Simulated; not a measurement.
# S2NO: a relaxation, part 3 of 3

Aim: relax the cell and atoms of S2NO.

DFT PBE+D3(BJ), scalar-relativistic, plane waves, PAW. Earlier steps stand in the parts before.

## 4. Relaxing again on a mesh for the new cell

Input file input.yaml:

```yaml
crystal:
  lattice:
    - [4.1188180641, 0.02298083, -0.0063879163]
    - [-1.705475052, 7.6884983497, -0.173413601]
    - [-0.4872725402, -3.7423672674, 9.671226841]
  atoms:
    - { symbol: S, position: [0.2758535875, 0.9769511835, 0.6399171599] }
    - { symbol: S, position: [1.0049942979, 0.2067708373, 0.2867942168] }
    - { symbol: S, position: [-0.0049942979, 0.7932291627, 0.7132057832] }
    - { symbol: S, position: [0.7379828167, 0.6450520884, 0.3111525012] }
    - { symbol: S, position: [0.1129181156, 0.7536827649, 0.9729026506] }
    - { symbol: S, position: [0.8870818844, 0.2463172351, 0.0270973494] }
    - { symbol: S, position: [0.2620171833, 0.3549479116, 0.6888474988] }
    - { symbol: S, position: [0.7241464125, 0.0230488165, 0.3600828401] }
    - { symbol: "N", position: [0.2163855129, 0.8497392721, 0.8691824115] }
    - { symbol: "N", position: [0.1489720222, 0.1739568931, 0.7187259023] }
    - { symbol: "N", position: [0.8510279778, 0.8260431069, 0.2812740977] }
    - { symbol: "N", position: [0.7836144871, 0.1502607279, 0.1308175885] }
    - { symbol: O, position: [0.8004200017, 0.6016164195, 0.9290145456] }
    - { symbol: O, position: [0.5093383014, 0.6476593344, 0.4171203342] }
    - { symbol: O, position: [0.1995799983, 0.3983835805, 0.0709854544] }
    - { symbol: O, position: [0.4906616986, 0.3523406656, 0.5828796658] }
basis:
  ecutwfc: 420
kpoints:
  mp_grid: { grid: [8, 4, 4] }
hamiltonian:
  xc: pbe
  dispersion: d3bj
scf:
  occupations: { method: gaussian, width: 0.02 }
output:
  forces: true
  stress: true
  eigenvalues: true
  write_density: true
  write_potential: true
  elf: true
  volumetric_format: npy
relax:
  adjacent_minimum: "off"
  f_tol: 0.005
  max_steps: 80
  cell: { stress_tol: 0.05 }
```

Started as:

```
dft run input.yaml --threads 4 --pin off --max-ram 9216MiB --backend cpu --events-out ev --progress --plain --runs-dir out
```

What it wrote:

```text
Warning: RAYON_NUM_THREADS=4 ignored (pool sized by the plan → 4); use --threads N
Engine: dft, aarch64-unknown-linux-gnu
Pseudopotentials: kind: paw
Pseudopotential: S, paw, valence charge 6, recommended cutoff 420 eV (normal), S.paw
Pseudopotential: N, paw, valence charge 5, recommended cutoff 420 eV (normal), N.paw
Pseudopotential: O, paw, valence charge 6, recommended cutoff 420 eV (normal), O.paw
Functional definition: PBE
  parameter kappa = 0.804
  parameter beta = 0.06672455060314922
  exchange = pbe_x(kappa = kappa, mu = beta*pi^2/3)
  correlation = pbe_c(beta = beta)
Crystal: 16 atoms, lattice volume = 303.907 Å³
Basis set: ecut = 420 eV, 5929 PW (Γ), exchange–correlation on 60×108×144 points (8 copies of the dense FFT grid, shifted against one another)
Bands: 62, of which v1, the nominal top of the filled ones, is band 46 counted from 1 (45 counted from 0)
Symmetry: 2 space group operations
Space group: P-1 (ITA 2), of the structure as read, at distance tolerance 6.7e-5 Å
k-points: 68 of 128
Non-local potential: S, projectors of the file, l = 0: 2, l = 1: 2, l = 2: 2
Non-local potential: N, projectors of the file, l = 0: 2, l = 1: 2, l = 2: 1
Non-local potential: O, projectors of the file, l = 0: 2, l = 1: 2, l = 2: 1
PAW form: soft (Blöchl's): semilocal exchange-correlation on the pseudo side does not see the compensation charge
PAW one-centre angular grid: S, 110 points (default); XC on 64 Gauss nodes
PAW one-centre angular grid: N, 110 points (default); XC on 64 Gauss nodes
PAW one-centre angular grid: O, 110 points (default); XC on 64 Gauss nodes
Initial density: superposition of atomic densities (neutral atoms: chi_scale 0, normalization atom), corrected by the library's trained network
Initial wavefunctions: pseudopotential atomic-orbital guess
Functional: x = pbe(κ = 0.804, μ = 0.2195149727645171), c = pbe(β = 0.06672455060314922)
SCF iter   1: F=—  HF=-11015.856633 eV  |F-HF|=—  |Δ(HF+E_count)|=         —  Δρ=7.45e-3  dr2=2.97e-1  ethr=1.77e-3  ⟨swp⟩=7.0  Hψ=19261  notcnv=0  defer=160
preconditioner: auto → Resta (q_TF=auto, 2.236 Å⁻¹)  ε∞=3.8  [insulator: Δε(μ)=2.059 eV  Ē_g=12.211 eV  σ=0.020 eV  W_gap=1.00  n_scr=60 (ndim 8)  ℏωp=20.4 eV  f_vac=0.061  D(μ)=0.00/eV (n_scr^D=0)  ε∞_Penn≈3.8]
SCF iter   2: F=—  HF=-11015.788902 eV  |F-HF|=—  |Δ(HF+E_count)|=   6.77e-2  Δρ=4.02e-3  dr2=3.84e-2  ethr=3.23e-4  ⟨swp⟩=2.2  Hψ=5341  notcnv=0  defer=794
SCF iter   3: F=—  HF=-11015.787618 eV  |F-HF|=—  |Δ(HF+E_count)|=   1.28e-3  Δρ=2.19e-3  dr2=1.72e-2  ethr=4.17e-5  ⟨swp⟩=2.0  Hψ=5722  notcnv=0  defer=794
SCF iter   4: F=—  HF=-11015.787420 eV  |F-HF|=—  |Δ(HF+E_count)|=   1.98e-4  Δρ=1.21e-3  dr2=4.64e-3  ethr=1.87e-5  ⟨swp⟩=2.0  Hψ=5730  notcnv=0  defer=794
SCF iter   5: F=—  HF=-11015.787203 eV  |F-HF|=—  |Δ(HF+E_count)|=   2.17e-4  Δρ=2.75e-4  dr2=2.47e-4  ethr=5.04e-6  ⟨swp⟩=2.8  Hψ=6587  notcnv=0  defer=794
SCF iter   6: F=—  HF=-11015.787376 eV  |F-HF|=—  |Δ(HF+E_count)|=   1.72e-4  Δρ=1.60e-4  dr2=1.02e-4  ethr=2.68e-7  ⟨swp⟩=2.0  Hψ=5990  notcnv=0  defer=794
SCF iter   7: F=—  HF=-11015.787377 eV  |F-HF|=—  |Δ(HF+E_count)|=   1.51e-6  Δρ=5.61e-5  dr2=1.03e-5  ethr=1.11e-7  ⟨swp⟩=2.0  Hψ=5883  notcnv=0  defer=794
SCF iter   8: F=—  HF=-11015.787701 eV  |F-HF|=—  |Δ(HF+E_count)|=   3.24e-4  Δρ=4.14e-5  dr2=5.07e-6  ethr=1.11e-8  ⟨swp⟩=2.0  Hψ=6544  notcnv=0  defer=794
SCF iter   9: F=—  HF=-11015.787701 eV  |F-HF|=—  |Δ(HF+E_count)|=   3.57e-7  Δρ=8.33e-6  dr2=2.63e-7  ethr=5.51e-9  ⟨swp⟩=2.1  Hψ=5494  notcnv=0  defer=794
SCF iter  10: F=-11015.787701 eV  HF=-11015.787701 eV  |F-HF|=3.97e-8  |Δ(HF+E_count)|=   2.66e-7  Δρ=2.59e-6  dr2=2.78e-8  ethr=1.09e-10  ⟨swp⟩=16.5  Hψ=33652  notcnv=0
SCF 1 converged in 10 iterations: F = -11015.787701 eV  dr2 = 2.78e-8
relax step   1: F+E_penalty+E_count = -11015.78770145 eV  Δ(F+E_penalty+E_count) = +0.000e0 eV  max|allowed force component| = 3.244e-3 eV/Å  Δτ_max = 0.0000 Å  P = -0.012 GPa  Ω = 303.907 Å³  (10 SCF iters, dr2 threshold 1.00e-7 eV, accepted)
Initial density: handed on by an earlier stage of this run
Initial wavefunctions: pseudopotential atomic-orbital guess (no wavefunctions were taken with the density)
iter 1 solved again at ethr=8.51e-7 eV; its pass at ethr=3.10e-3 eV (dr2=7.83e-4 eV) is discarded
SCF iter   1: F=—  HF=-11015.787379 eV  |F-HF|=—  |Δ(HF+E_count)|=         —  Δρ=3.68e-6  dr2=4.13e-8  ethr=8.51e-7  ⟨swp⟩=4.5  Hψ=31081  notcnv=0  defer=1
eigensolver tolerance schedule: the retry pair's looser diagonalisation over-reported the residual by 18950.06 of it (diagonalisation noise at an unbounded share of the residual, at the tolerance the schedule requests for it); recorded, not acted on — ethr = c·dr2/N_el stays at c = 1.0e-1
preconditioner: auto → Resta (q_TF=auto, 2.236 Å⁻¹)  ε∞=3.8  [insulator: Δε(μ)=1.954 eV  Ē_g=12.214 eV  σ=0.020 eV  W_gap=1.00  n_scr=60 (ndim 8)  ℏωp=20.4 eV  f_vac=0.064  D(μ)=0.00/eV (n_scr^D=0)  ε∞_Penn≈3.8]
SCF iter   2: F=—  HF=-11015.787701 eV  |F-HF|=—  |Δ(HF+E_count)|=   3.23e-4  Δρ=2.45e-6  dr2=1.96e-8  ethr=4.49e-11  ⟨swp⟩=4.4  Hψ=12363  notcnv=0
SCF iter   3: F=—  HF=-11015.787701 eV  |F-HF|=—  |Δ(HF+E_count)|=   1.10e-8  Δρ=1.49e-6  dr2=8.46e-9  ethr=2.13e-11  ⟨swp⟩=2.9  Hψ=7299  notcnv=0
SCF iter   4: F=—  HF=-11015.787701 eV  |F-HF|=—  |Δ(HF+E_count)|=   8.24e-9  Δρ=1.10e-6  dr2=5.29e-9  ethr=9.20e-12  ⟨swp⟩=2.0  Hψ=6181  notcnv=0
SCF iter   5: F=—  HF=-11015.787701 eV  |F-HF|=—  |Δ(HF+E_count)|=   3.15e-9  Δρ=5.33e-7  dr2=7.66e-10  ethr=5.74e-12  ⟨swp⟩=2.0  Hψ=6204  notcnv=0
SCF iter   6: F=—  HF=-11015.787701 eV  |F-HF|=—  |Δ(HF+E_count)|=  1.76e-10  Δρ=3.91e-7  dr2=2.70e-10  ethr=1.00e-12  ⟨swp⟩=2.0  Hψ=6202  notcnv=0
SCF iter   7: F=-11015.787701 eV  HF=-11015.787701 eV  |F-HF|=2.36e-11  |Δ(HF+E_count)|=  9.09e-12  Δρ=1.74e-7  dr2=5.43e-11  ethr=1.00e-12  ⟨swp⟩=6.3  Hψ=19635  notcnv=0
SCF 2 converged in 7 iterations: F = -11015.787701 eV  dr2 = 5.43e-11
relax step   2: F+E_penalty+E_count = -11015.78770146 eV  Δ(F+E_penalty+E_count) = -8.242e-9 eV  max|allowed force component| = 3.251e-3 eV/Å  Δτ_max = 0.0000 Å  P = -0.012 GPa  Ω = 303.907 Å³  stress off target by 1.84e-2 GPa  SCF on the basis re-selected at this cell (its energy is not comparable with the rows above)  (7 SCF iters)
basis re-selected at this cell: Δ(F+E_penalty+E_count) = -8.242e-9 eV, ΔP = -0.000 GPa vs the last step (what re-selecting the basis moved, of the pressure what is left beyond the Pulay correction that the steps carried, after the strain that the cell walked since its last selection, with what the two solves' SCF thresholds leave and, on support functions, any second-order correction that the steps lacked; it is no measure of the basis error at this ecutwfc). This SCF's stress stands 1.84e-2 GPa from its target on what of the cell is left free (relax.cell.stress_tol is 5.00e-2 GPa) and its largest allowed force component is 3.25e-3 eV/Å (relax.f_tol is 5.00e-3 eV/Å): within both
SCF converged after 7 iterations
Free energy (F): -11015.787701 eV
Harris-Foulkes:  -11015.787701 eV  (|F-HF|=2.36e-11)
Internal energy: -11015.787701 eV  (E = F + TS)
E sigma→0 (E₀):  -11015.787701 eV
Fermi energy:    3.208332 eV
--- Per-component energies (eV) ---
  E_band       = -482.755789
  E_kinetic    = 2074.970843
  E_local      = -4863.247277  (includes V_loc(G=0)·N_el)
  E_nonlocal   = 608.949700
  E_hartree    = 1661.013281
  E_xc         = -1301.007439
  E_vxc        = -1365.826775  (∫ρ·V_xc dr)
  E_paw        = -5943.354010  (= ΣΔE_a)
  E_vpaw       = -259.638879  (= ΣTr[D̂ρ^β])
  E_aug_tail   = 0.009960  (compensation charges beyond the density's cutoff)
  E_ewald      = -3250.709244
  E_disp       = -2.413515  (pairwise vdW)
  E_smearing   = -0.000000  (= −TS)
  E_closure    = -0.000000  (closes the sum)
  Σ components = -11015.787701   (vs F -11015.787701, Δ=0.00e0)
--- Forces (eV/Å), atoms counted from 1 ---
  atom   1  S      0.00204839    -0.00094269     0.00094902
  atom   2  S      0.00067119     0.00201076    -0.00223663
  atom   3  S     -0.00067119    -0.00201076     0.00223663
  atom   4  S     -0.00091428     0.00267222    -0.00232912
  atom   5  S      0.00157594     0.00206089     0.00099100
  atom   6  S     -0.00157594    -0.00206089    -0.00099100
  atom   7  S      0.00091428    -0.00267222     0.00232912
  atom   8  S     -0.00204839     0.00094269    -0.00094902
  atom   9  N     -0.00029839    -0.00024470    -0.00232031
  atom  10  N     -0.00176234     0.00325082     0.00140467
  atom  11  N      0.00176234    -0.00325082    -0.00140467
  atom  12  N      0.00029839     0.00024470     0.00232031
  atom  13  O     -0.00152865    -0.00185481    -0.00079760
  atom  14  O     -0.00013093    -0.00147850     0.00153511
  atom  15  O      0.00152865     0.00185481     0.00079760
  atom  16  O      0.00013093     0.00147850    -0.00153511
  max |Σ_I F_I| component: 2.17e-19 eV/Å
--- Stress (GPa, compression-positive) ---
       -0.014334       0.005321      -0.002356
        0.005321      -0.007888       0.000698
       -0.002356       0.000699      -0.013119
  P = ⅓ Tr σ = -0.0118 GPa (-0.118 kbar)
--- Band table (eV; the first three rows and the last of 68) ---
  k-point 0: bands = ["-18.7892", "-18.7295", "-18.6919", "-18.6450", "-15.7709", "-15.7515", "-15.3471", "-15.2714", "-12.2887", "-12.2236", "-10.0867", "-10.0347", "-7.1322", "-6.9015", "-5.6377", "-5.5980", "-4.3002", "-4.1170", "-3.8274", "-3.6135", "-3.5708", "-3.0471", "-2.9041", "-2.8092", "-2.7046", "-2.5902", "-2.5551", "-2.3054", "-1.9371", "-1.7351", "-0.8231", "-0.6280", "-0.5636", "-0.5212", "-0.1290", "-0.0974", "0.2900", "0.3053", "0.6650", "0.8390", "0.8808", "1.0940", "1.5739", "1.5899", "1.8086", "1.8331", "4.3135", "4.3704", "4.6640", "4.6651", "5.8844", "6.2155", "6.4495", "6.8905", "6.9277", "7.2453", "8.1032", "8.3156", "8.4072", "8.6541", "9.6215", "10.0191"]
  k-point 1: bands = ["-18.7838", "-18.7405", "-18.6859", "-18.6455", "-15.7728", "-15.7499", "-15.3396", "-15.2786", "-12.2844", "-12.2280", "-10.0839", "-10.0384", "-7.1010", "-6.9378", "-5.6278", "-5.5985", "-4.3095", "-4.1008", "-3.8386", "-3.6151", "-3.4978", "-3.0540", "-2.9574", "-2.8518", "-2.6931", "-2.6303", "-2.5794", "-2.3014", "-1.9059", "-1.6691", "-0.8020", "-0.6699", "-0.5784", "-0.5144", "-0.1718", "0.0098", "0.1891", "0.3844", "0.6225", "0.7896", "0.9539", "1.0903", "1.5818", "1.6165", "1.7744", "1.8299", "4.2292", "4.4686", "4.6303", "4.6815", "5.8536", "6.2187", "6.4886", "6.8439", "7.0413", "7.2255", "8.0974", "8.2245", "8.3710", "8.7022", "9.6648", "9.9626"]
  k-point 2: bands = ["-18.7750", "-18.7533", "-18.6814", "-18.6460", "-15.7744", "-15.7486", "-15.3298", "-15.2880", "-12.2792", "-12.2331", "-10.0806", "-10.0427", "-7.0310", "-7.0128", "-5.6111", "-5.6058", "-4.3178", "-4.0857", "-3.8477", "-3.6158", "-3.3796", "-3.1489", "-2.9851", "-2.8960", "-2.6854", "-2.6614", "-2.5725", "-2.2970", "-1.9054", "-1.5911", "-0.7573", "-0.7317", "-0.5869", "-0.5183", "-0.1860", "0.1129", "0.1384", "0.3691", "0.6103", "0.7540", "1.0094", "1.0791", "1.6049", "1.6329", "1.7447", "1.8167", "4.1855", "4.5646", "4.5687", "4.6876", "5.8235", "6.2404", "6.4912", "6.8607", "7.1377", "7.1814", "8.1011", "8.1076", "8.3924", "8.6981", "9.7786", "9.8259"]
  k-point 67: bands = ["-18.7023", "-18.6909", "-18.6673", "-18.6255", "-15.7564", "-15.7189", "-15.3086", "-15.2942", "-12.2428", "-12.2158", "-10.0963", "-10.0581", "-7.1206", "-7.0126", "-5.9060", "-5.8775", "-4.4166", "-4.1756", "-4.1731", "-3.9109", "-3.6042", "-3.3518", "-3.2770", "-3.2646", "-3.0701", "-2.9280", "-2.6083", "-2.3406", "-1.7519", "-1.5562", "-0.9213", "-0.8018", "-0.7908", "-0.7173", "0.0135", "0.1380", "0.3038", "0.5496", "0.6282", "0.7151", "1.2627", "1.2813", "1.8024", "1.8506", "2.1480", "2.1560", "4.7493", "4.8975", "5.0169", "5.0574", "5.8510", "6.1680", "6.7403", "6.8877", "7.1848", "7.2175", "7.5962", "8.2167", "8.9260", "9.0570", "9.3134", "9.5412"]
--- Relaxed structure (1 steps of the walk, 1 accepted, 1 SCFs on fresh bases) ---
  F+E_penalty+E_count = -11015.78770146 eV   max|allowed force component| = 3.251e-3 eV/Å   (the final SCF, on the basis selected at the relaxed cell)
  cell:  # Å, volume = 303.9071 Å³
    - [4.1188180641, 0.02298083, -0.0063879163]
    - [-1.705475052, 7.6884983497, -0.173413601]
    - [-0.4872725402, -3.7423672674, 9.671226841]
  atoms:
    - { symbol: S, position: [0.2758535875000001, 0.9769511835000002, 0.6399171599] }
    - { symbol: S, position: [1.0049942979, 0.20677083730000007, 0.28679421680000006] }
    - { symbol: S, position: [-0.004994297899999972, 0.7932291627000001, 0.7132057832000002] }
    - { symbol: S, position: [0.7379828167, 0.6450520884000001, 0.31115250120000004] }
    - { symbol: S, position: [0.11291811559999992, 0.7536827649, 0.9729026506] }
    - { symbol: S, position: [0.8870818844000001, 0.2463172351000001, 0.027097349400000005] }
    - { symbol: S, position: [0.26201718330000007, 0.35494791160000017, 0.6888474988] }
    - { symbol: S, position: [0.7241464125000001, 0.023048816500000013, 0.3600828401000001] }
    - { symbol: N, position: [0.21638551290000002, 0.8497392721000001, 0.8691824115] }
    - { symbol: N, position: [0.1489720222, 0.1739568931000001, 0.7187259023000001] }
    - { symbol: N, position: [0.8510279778000001, 0.8260431069, 0.2812740977] }
    - { symbol: N, position: [0.7836144871000001, 0.15026072790000006, 0.1308175885] }
    - { symbol: O, position: [0.8004200017000002, 0.6016164195000002, 0.9290145456000001] }
    - { symbol: O, position: [0.5093383014, 0.6476593344000001, 0.4171203342] }
    - { symbol: O, position: [0.19957999830000003, 0.39838358050000006, 0.07098545440000001] }
    - { symbol: O, position: [0.4906616986, 0.3523406656, 0.5828796658] }
```

Run time: 46 s. Hardware: 4 threads of Arm Neoverse V2, shared host; peak memory 1.4 GiB.

Relaxation path:

```csv
step,E - E(step 1) (eV/cell),largest force component (eV/Å),pressure (GPa),volume (Å³)
1,0.0000,0.0032,-0.01,303.91
2,0.0000,0.0033,-0.01,303.91
```

Step 1 is the start. Step 2 repeats the geometry before it on a plane-wave basis chosen anew for that cell, so its energy need not be comparable with the rows above.

|  | before | after | change |
| --- | --- | --- | --- |
| a (Å) | 4.119 | 4.119 | 0.0 % |
| b (Å) | 7.877 | 7.877 | 0.0 % |
| c (Å) | 10.381 | 10.381 | 0.0 % |
| volume (Å³/atom) | 18.99 | 18.99 | 0.0 % |
| shortest distance (Å) | 1.481 | 1.481 | 0.0 % |
| space group (0.01 Å) | P-1 | P-1 | same |

Forces and stress were held to the start's 2 operations: a distortion of lower symmetry was not tested.

Density in a lattice plane of the grid's cell (edges 4.12 and 10.38 Å, at 0.352 of the third edge), which holds S and O.

Values in e/Å³, 12 rows by 6 columns:
```
0.04 0.04 0.02 0.01 0.02 0.03
0.02 0.07 0.09 0.03 0.01 0.01
0.14 0.73 0.98 0.24 0.02 0.02
0.34 1.01 0.99 0.96 0.18 0.04
0.07 0.29 1.70 7.22 0.90 0.05
0.01 0.03 0.19 0.44 0.10 0.02
0.11 0.09 0.03 0.02 0.01 0.04
0.40 0.32 0.07 0.01 0.02 0.12
0.13 0.09 0.03 0.01 0.02 0.07
0.14 0.16 0.07 0.02 0.04 0.11
1.29 3.81 0.84 0.06 0.11 0.53
0.65 1.26 0.30 0.03 0.09 0.36
```
Columns run along the first of these edges and rows up along the second, over one cell in 6 and 12 even steps from the bottom left corner. Atoms in the plane (fractional): S at (0.26, 0.69), O at (0.49, 0.58).

ELF in the same plane.

Ten even steps from '0' (0.00) to '9' (0.95):
```
1342000132
0000000000
0001100000
0135520000
3557861000
8820552002
9954877402
5767648710
0136878710
0004786200
2100010001
9862000048
9996100179
8884000047
3320000001
0000000000
2355200122
6788600576
7768601786
5788401775
```
Columns run along the first of these edges and rows up along the second, over one cell in 10 and 20 even steps from the bottom left corner. Atoms in the plane (fractional): S at (0.26, 0.69), O at (0.49, 0.58).

Both are smooth fields of the valence electrons: close to the nuclei they are not physical.

The highest ELF values outside the cores: 0.98 beside S, off the lines to its neighbours, 0.8 Å from S; 0.94 beside N, off the lines to its neighbours, 0.7 Å from N; 0.89 beside O, off the lines to its neighbours, 0.7 Å from O.

## 5. Summary of results

This closing draws on all 3 parts. Changes of volume or cell count from the first structure of part 1.

```
            quantity                                                                         value
        relaxed cell  a = 4.119 Å, b = 7.877 Å, c = 10.381 Å, α = 111.23°, β = 92.89°, γ = 102.18°
space group (0.01 Å)                                                                   P-1 (No. 2)
              volume                                                                 18.99 Å³/atom
     gap on the mesh                                                                       1.95 eV
```

In words: Relaxation lowered the volume by 16.3 %.

These are semilocal Kohn-Sham gaps, which aren't the measured quantity. Such gaps usually fall short of the measured ones.
